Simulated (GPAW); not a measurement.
InSb3:

```
CELL_PARAMETERS angstrom
4.80637 0.00000 0.00000
0.00000 4.80637 0.00000
0.00000 0.00000 4.80637
ATOMIC_POSITIONS crystal
Sb 0.50000 0.50000 0.00000
Sb 0.00000 0.50000 0.50000
Sb 0.50000 0.00000 0.50000
In 0.00000 0.00000 0.00000
```

The cell comes from a database or a generator and needn't be the stable form of this composition.

```yaml
Program: GPAW 26.7.0
Task: relaxation of cell and atoms
Functional: PBEsol
Potentials_or_basis: PAW data sets generated in the run's folder for this functional
Cutoff: 600 eV
Basis: pw
k_mesh: 5 × 5 × 5
Occupations: fermi-dirac, width 0.05 eV
Spin: no spin polarisation
```

At the start: pressure -2.8 GPa; volume 27.76 Å³/atom.

Problem. How do energy, volume and symmetry change on relaxing?

Solution. Over 4 steps the energy falls by 12.8 meV/atom and the volume is 26.36 Å³/atom (-5.0 %); space group Pm-3m (No. 221, to 0.05 Å).

Step by step:
```
step  energy change (eV)  largest force (eV/Å)  pressure (GPa)  volume (Å³)
   1              0.0000                0.0000           -2.79       111.03
   2             -0.0096                0.0000           -2.54       110.46
   3             -0.0508                0.0000            0.23       105.03
   4             -0.0512                0.0000           -0.01       105.45
```

Final structure:
```cif
data_structure
_symmetry_space_group_name_H-M 'P 1'
_symmetry_Int_Tables_number 1
_cell_length_a 4.7244
_cell_length_b 4.7244
_cell_length_c 4.7244
_cell_angle_alpha 90.000
_cell_angle_beta 90.000
_cell_angle_gamma 90.000
_cell_volume 105.45
loop_
_atom_site_label
_atom_site_type_symbol
_atom_site_fract_x
_atom_site_fract_y
_atom_site_fract_z
_atom_site_occupancy
Sb1 Sb 0.50000 0.50000 0.00000 1
Sb2 Sb 0.00000 0.50000 0.50000 1
Sb3 Sb 0.50000 0.00000 0.50000 1
In1 In 0.00000 0.00000 0.00000 1
```

Caveat: the real-space grid changes only in steps as the cell moves.

Run time: the PBEsol cell relaxation behind this (4 atoms in its input) took 91 s (wall time) on one thread of Arm Neoverse V2. The host was shared with other jobs, which can slow a run.
